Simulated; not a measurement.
# GaH2(OEt) (C2H7GaO): one molecule under many settings

Aim: run GaH2(OEt) (C2H7GaO) under a spread of inputs, and see what each costs and gives.

Method: the settings change from run to run; program: unnamed code, Gaussian basis.

## 1. The relaxed structure

An earlier r2SCAN-D4/def2-SVP relaxation fixed the geometry.

11 atoms, charge 0, spin multiplicity 1.

Atoms are counted from 1 here; the program's logs count them from 0.

Bond lengths: Ga1–H2 1.550 Å, Ga1–H3 1.561 Å, Ga1–O4 1.785 Å, O4–C5 1.411 Å, C5–C6 1.518 Å, C5–H7 1.107 Å, C5–H8 1.111 Å, C6–H9 1.102 Å, C6–H10 1.102 Å, C6–H11 1.101 Å. Angles: H2–Ga1–H3 131.0°, H2–Ga1–O4 113.1°, H3–Ga1–O4 115.9°, Ga1–O4–C5 124.8°, O4–C5–C6 110.8°, O4–C5–H7 108.2°, O4–C5–H8 111.7°, C6–C5–H7 109.6°, C6–C5–H8 109.7°, H7–C5–H8 106.6°, C5–C6–H9 111.0°, C5–C6–H10 110.7°, C5–C6–H11 110.2°, H9–C6–H10 108.2°, H9–C6–H11 108.5°, H10–C6–H11 107.9°.

Geometry (Å):

```xyz
11
C2H7GaO
Ga    1.1005    1.7678   -0.8529
H     2.4417    1.9593   -1.6070
H    -0.1491    2.6959   -0.7332
O     1.0065    0.2176    0.0272
C    -0.1136   -0.2255    0.7625
C    -0.7902   -1.3919    0.0647
H     0.2340   -0.5431    1.7647
H    -0.8484    0.5917    0.9254
H    -1.6233   -1.7852    0.6694
H    -1.1907   -1.0820   -0.9145
H    -0.0674   -2.2047   -0.1062
```

## 2. wB97M-V/6-31G*

This run has multiplicity 3, density fitting with cc-pVTZ-jkfit, a point charge of 2.00 e beside it, relativity set to none.

The input, in.yaml:

```yaml
crystal:
  periodic: [false, false, false]
  atoms:
    - {symbol: Ga, position_ang: [1.100550, 1.767833, -0.852906]}
    - {symbol: H, position_ang: [2.441737, 1.959281, -1.606965]}
    - {symbol: H, position_ang: [-0.149083, 2.695907, -0.733191]}
    - {symbol: O, position_ang: [1.006459, 0.217616, 0.027159]}
    - {symbol: C, position_ang: [-0.113585, -0.225522, 0.762479]}
    - {symbol: C, position_ang: [-0.790231, -1.391880, 0.064729]}
    - {symbol: H, position_ang: [0.234043, -0.543070, 1.764714]}
    - {symbol: H, position_ang: [-0.848435, 0.591735, 0.925370]}
    - {symbol: H, position_ang: [-1.623349, -1.785216, 0.669356]}
    - {symbol: H, position_ang: [-1.190724, -1.082008, -0.914536]}
    - {symbol: H, position_ang: [-0.067391, -2.204676, -0.106218]}
basis:
  gaussian: {orbitals: "6-31G*", fitting: {mean_field: cc-pVTZ-jkfit}, point_charges: [{charge: 2.00, position_ang: [5.992, 0.307, 0.559]}]}
magnetization: {spin_polarized: true, initial_magnetization: 2}
hamiltonian: {xc: {name: wB97M-V}, pseudopotentials: {relativity: none}}
scf: {omitted_lower_state_checks: [starts]}
```

The run is started by

```
> dft run in.yaml --threads 4 --pin off --events-out ev --progress --plain --max-ram 3916MiB
```

Standard output (excerpt; [...] marks lines left out):

```text
Functional definition: wB97M-V
  name "wB97M-V"
  cite "Mardirossian & Head-Gordon, J. Chem. Phys. 144, 214110 (2016) doi:10.1063/1.4952647"
  cite "Becke, J. Chem. Phys. 107, 8554 (1997) doi:10.1063/1.475007"
  cite "Vydrov & Van Voorhis, J. Chem. Phys. 133, 244103 (2010) doi:10.1063/1.3521275"
  # Of w^i u^j: cxij and so on, Table III.
[...]
  gx(w, u) = 1 - cx + cx01*u + cx10*w
  gss(w, u) = css00 + css04*u^4 + css10*w + css20*w^2 + css43*w^4*u^3
  gos(w, u) = cos00 + cos10*w + (cos20 + cos21*u)*w^2 + (cos60 + cos61*u)*w^6
[...]
      + integral(e_c_pw_mod_opposite_spin*gos(b97_w_opposite, b97_u_opposite)) + vv10(b, c)
[...]
654 factors; integrals over basis functions are off by at most 1.1e-1 eV
654 factors; integrals over basis functions are off by at most 6.1e-6 eV
[...]
mean field -56596.20616622 eV, -2079.8722143223 hartree, gradient 5.8e-6 eV, S^2 2.006586; 0 other end points of the search recorded, 0 dependent functions left out
reference -56596.20622031 eV, -2079.8722163101 hartree; 30, 28 occupied and 64, 66 virtual orbitals, 654 factors
Total energy: -56596.20622031 eV, -2079.8722163101 hartree
Checks for a lower state left out: starts
```

Run time: 30 s. Hardware: 4 threads of Intel Xeon at 2.50GHz, shared host; peak memory 0.56 GiB.

⟨S²⟩ 2.007.

## 3. r2SCAN0/6-31G

Options: charge +1, multiplicity 2, atoms shaken by 0.08 Å, D3(BJ) dispersion, the search for lower states set to full.

The input, in.yaml:

```yaml
crystal:
  periodic: [false, false, false]
  atoms:
    - {symbol: Ga, position_ang: [1.075912, 1.777062, -0.930384]}
    - {symbol: H, position_ang: [2.547047, 1.974256, -1.559712]}
    - {symbol: H, position_ang: [-0.185027, 2.705852, -0.641050]}
    - {symbol: O, position_ang: [1.060829, 0.221180, 0.072156]}
    - {symbol: C, position_ang: [-0.047298, -0.256349, 0.729671]}
    - {symbol: C, position_ang: [-0.775995, -1.403177, 0.103213]}
    - {symbol: H, position_ang: [0.168852, -0.551488, 1.697282]}
    - {symbol: H, position_ang: [-0.705870, 0.667924, 0.812728]}
    - {symbol: H, position_ang: [-1.731028, -1.772085, 0.753963]}
    - {symbol: H, position_ang: [-1.382192, -0.958421, -0.830799]}
    - {symbol: H, position_ang: [-0.122635, -2.062886, -0.192959]}
basis:
  gaussian: {orbitals: 6-31G}
total_charge: 1
magnetization: {spin_polarized: true, initial_magnetization: 1}
hamiltonian: {xc: {name: r2SCAN0}, dispersion: d3bj}
scf: {lower_state_search: full}
```

The command is unchanged.

Standard output (excerpt; [...] marks lines left out):

```text
Warning: the engine holds no damping parameters fitted to this dispersion correction and functional, so the run takes those fitted to r2scan0 beside the three-body term, which d3bj leaves out (hamiltonian.dispersion, under Limitations)
Functional definition: r2SCAN0
  name "r2SCAN0"
  cite "Bursch, Neugebauer, Ehlert & Grimme, J. Chem. Phys. 156, 134105 (2022) doi:10.1063/5.0086040"
  cite "Furness, Kaplan, Ning, Perdew & Sun, J. Phys. Chem. Lett. 11, 8208 (2020) doi:10.1021/acs.jpclett.0c02405"
  cite "Furness, Kaplan, Ning, Perdew & Sun, J. Phys. Chem. Lett. 11, 9248 (2020) doi:10.1021/acs.jpclett.0c03077"
  parent r2scan
[...]
806 factors; integrals over basis functions are off by at most 5.7e-4 eV
[...]
mean field -56588.07617372 eV, -2079.5734426086 hartree, gradient 4.7e-6 eV, S^2 0.757101; 7 other end points of the search recorded, 0 dependent functions left out
reference -56588.07618704 eV, -2079.5734430982 hartree; 29, 28 occupied and 41, 42 virtual orbitals, 806 factors
Total energy: -56588.13446937 eV, -2079.5755849342 hartree
```

Run time: 41 s. Hardware: 4 threads of Intel Xeon at 2.50GHz, shared host.

⟨S²⟩ 0.757.

## 4. SVWN5/def2-mTZVPP

This run has atoms shaken by 0.03 Å.

The input, in.yaml:

```yaml
crystal:
  periodic: [false, false, false]
  atoms:
    - {symbol: Ga, position_ang: [1.116776, 1.772652, -0.890319]}
    - {symbol: H, position_ang: [2.464692, 1.912698, -1.611876]}
    - {symbol: H, position_ang: [-0.188019, 2.696660, -0.686726]}
    - {symbol: O, position_ang: [0.911152, 0.227773, -0.044289]}
    - {symbol: C, position_ang: [-0.137153, -0.204463, 0.804818]}
    - {symbol: C, position_ang: [-0.832223, -1.366219, 0.101983]}
    - {symbol: H, position_ang: [0.223942, -0.541237, 1.765189]}
    - {symbol: H, position_ang: [-0.830027, 0.582824, 0.936346]}
    - {symbol: H, position_ang: [-1.622920, -1.751657, 0.625749]}
    - {symbol: H, position_ang: [-1.172410, -1.058082, -0.927694]}
    - {symbol: H, position_ang: [-0.044370, -2.187130, -0.087262]}
basis:
  gaussian: {orbitals: def2-mTZVPP}
hamiltonian: {xc: {name: SVWN5}}
```

Same command.

Standard output:

```text
Functional definition: SVWN5
  name "SVWN5"
  cite "Dirac, Proc. Camb. Phil. Soc. 26, 376 (1930) doi:10.1017/S0305004100016108"
  cite "Slater, Phys. Rev. 81, 385 (1951) doi:10.1103/PhysRev.81.385"
  cite "Vosko, Wilk & Nusair, Can. J. Phys. 58, 1200 (1980) doi:10.1139/p80-159"
  exchange = slater_x
  correlation = vwn5_c
1300 factors; their error is unknown
mean field evaluation 1: about -56482.5915 eV, gradient 8.7e1 eV
mean field evaluation 2: about -56334.2679 eV, gradient 2.4e2 eV
mean field evaluation 4: about -56495.7930 eV, gradient 2.7e1 eV
mean field evaluation 8: about -56496.9427 eV, gradient 1.3e-1 eV
mean field evaluation 16: about -56496.9136 eV, gradient 2.1e-4 eV
mean field -56496.91358092 eV, -2076.2232791155 hartree, gradient 4.8e-5 eV, S^2 0.000000; 0 other end points of the search recorded, 0 dependent functions left out
reference -56496.91362298 eV, -2076.2232806609 hartree; 29, 29 occupied and 104, 104 virtual orbitals, 1300 factors
Total energy: -56496.91362298 eV, -2076.2232806609 hartree
```

Wall time 3.2 s (4 threads of Intel Xeon at 2.50GHz, shared host).

## 5. The runs in one table

```tsv
level	charge	multiplicity	geometry	functions	energy (eV)	time
wB97M-V/6-31G*	0	3	relaxed, point charge	94	-56596.206	30 s
r2SCAN0/6-31G	1	2	shaken	70	-56588.134	41 s
SVWN5/def2-mTZVPP	0	1	shaken	133	-56496.914	3.2 s
```

## 6. Results

| quantity | value |
| --- | --- |
| runs | 3 |
| quickest | SVWN5/def2-mTZVPP, 3.2 s |
| slowest | r2SCAN0/6-31G, 41 s |

The runs differ in state or geometry as well as level, so their energies can't be set against each other. r2SCAN0/6-31G took 13 times as long as SVWN5/def2-mTZVPP. The jobs differ in tasks and options as well as level.
